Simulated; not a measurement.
# CaP2O6: one candidate of a structure search, part 2 of 2

The task: take a trial cell of CaP2O6 to zero force and stress.

DFT PBE, scalar-relativistic, plane waves, PAW. Earlier steps stand in the parts before.

## 4. Relaxation on the finer mesh

The end of the coarse run is made exact in the group found at a tolerance of 0.06 Å and reduced to its primitive cell.

input.yaml

```yaml
crystal:
  lattice:
    - [0.0, 3.4423723247, 3.4423723247]
    - [3.4423723247, 0.0, 3.4423723247]
    - [3.4423723247, 3.4423723247, 0.0]
  atoms:
    - { symbol: Ca, position: [0.5, 0.5, 0.5] }
    - { symbol: P, position: [0.75, 0.75, 0.75] }
    - { symbol: P, position: [0.25, 0.25, 0.25] }
    - { symbol: O, position: [0.0, 0.0, 0.5] }
    - { symbol: O, position: [0.5, 0.5, 0.0] }
    - { symbol: O, position: [0.0, 0.5, 0.0] }
    - { symbol: O, position: [0.5, 0.0, 0.0] }
    - { symbol: O, position: [0.5, 0.0, 0.5] }
    - { symbol: O, position: [0.0, 0.5, 0.5] }
basis:
  ecutwfc: 420
kpoints:
  mp_grid: { grid: [10, 10, 10] }
hamiltonian:
  xc: pbe
scf:
  occupations: { method: gaussian, width: 0.1 }
output:
  forces: true
  stress: true
  eigenvalues: true
relax:
  adjacent_minimum: "off"
  f_tol: 0.01
  max_steps: 80
  cell: { stress_tol: 0.05 }
```

Launch:

```console
$ dft run input.yaml --threads 1 --pin off --max-ram 2048MiB --backend cpu --events-out ev --progress --plain --runs-dir out
```

The program printed, cut to the lines that bear on the results:

```text
Warning: RAYON_NUM_THREADS=1 ignored (pool sized by the plan → 1); use --threads N
[...]
Pseudopotentials: kind: paw
Pseudopotential: Ca, paw, valence charge 10, recommended cutoff 420 eV (normal), Ca.paw
Pseudopotential: P, paw, valence charge 5, recommended cutoff 420 eV (normal), P.paw
Pseudopotential: O, paw, valence charge 6, recommended cutoff 420 eV (normal), O.paw
Functional definition: PBE
[...]
Crystal: 9 atoms, lattice volume = 81.584 Å³
Basis set: ecut = 420 eV, 1639 PW (Γ), exchange–correlation on 72×72×72 points (8 copies of the dense FFT grid, shifted against one another)
Bands: 37, of which v1, the nominal top of the filled ones, is band 28 counted from 1 (27 counted from 0)
Symmetry: 48 space group operations
Space group: Fm-3m (ITA 225), of the structure as read, at distance tolerance 4.3e-5 Å
k-points: 47 of 1000
[...]
       -0.000000      -0.000000       0.040396
  P = ⅓ Tr σ = 0.0404 GPa (0.404 kbar)
--- Band table (eV; the first three rows and the last of 47) ---
[...]
--- Relaxed structure (2 steps of the walk, 2 accepted, 1 SCFs on fresh bases) ---
  F+E_penalty+E_count = -6733.62956666 eV   max|allowed force component| = 2.148e-18 eV/Å   (the final SCF, on the basis selected at the relaxed cell)
  cell:  # Å, volume = 81.5938 Å³
    - [3.831480923173441e-36, 3.4425136504022134, 3.4425136504022134]
    - [3.4425136504022134, 9.553822561679231e-36, 3.4425136504022134]
    - [3.4425136504022134, 3.4425136504022134, 1.0200695964292928e-35]
  atoms:
    - { symbol: Ca, position: [0.5, 0.5, 0.5] }
    - { symbol: P, position: [0.75, 0.75, 0.75] }
    - { symbol: P, position: [0.25, 0.25, 0.25] }
    - { symbol: O, position: [8.099692548493146e-37, 8.099692548493146e-37, 0.5] }
    - { symbol: O, position: [0.5, 0.5, 0.0] }
    - { symbol: O, position: [0.0, 0.5, 0.0] }
    - { symbol: O, position: [0.5, 0.0, 0.0] }
    - { symbol: O, position: [0.5, 0.0, 0.5] }
    - { symbol: O, position: [0.0, 0.5, 0.5] }
```

Wall time 28 s (1 thread of Arm Neoverse V1, shared host); peak memory 0.41 GiB.

Relaxation path:

| step | E - E(step 1) (eV/cell) | largest force component (eV/Å) | pressure (GPa) | volume (Å³) |
| --- | --- | --- | --- | --- |
| 1 | 0.0000 | 0.0000 | 0.07 | 81.58 |
| 2 | 0.0001 | 0.0000 | 0.04 | 81.59 |
| 3 | -0.0001 | 0.0000 | 0.04 | 81.59 |

Step 1 is the start. Step 3 repeats the geometry before it on a plane-wave basis chosen anew for that cell, so its energy need not be comparable with the rows above.

Lengths and angles in the start's conventional setting:

|  | before | after | change |
| --- | --- | --- | --- |
| a (Å) | 6.885 | 6.885 | 0.0 % |
| b (Å) | 6.885 | 6.885 | 0.0 % |
| c (Å) | 6.885 | 6.885 | 0.0 % |
| volume (Å³/atom) | 9.06 | 9.07 | 0.0 % |
| shortest distance (Å) | 1.721 | 1.721 | 0.0 % |
| space group (0.01 Å) | Fm-3m | Fm-3m | same |

The run keeps the 48 symmetry operations of the start, so it could not have lowered the symmetry.

## 5. Outcome

This closing draws on all 2 parts. Changes of volume or cell count from the first structure of part 1.

| quantity | value |
| --- | --- |
| symmetry at the end (tolerance 0.05 Å) | space group Fm-3m (No. 225) |
| conventional cell | a = 6.885 Å, b = 6.885 Å, c = 6.885 Å, α = 90.00°, β = 90.00°, γ = 90.00° |
| volume | 9.07 Å³/atom |
| energy over the elements (uncorrected; H, N, O, F and Cl as molecules), black P | -1.73 eV/atom |
| gap on the mesh | none (metal) |

The space group Fm-3m (No. 225) is kept, and the volume per atom shrinks by 33.5 % from the first guess. It lies below the elements, which doesn't yet make it stable: competing phases were not computed in this session. No finished test with a distortion of lower symmetry is shown, so the end may be a saddle point. The final runs have no spin polarisation, so no magnetic state was tried and one may lie lower.
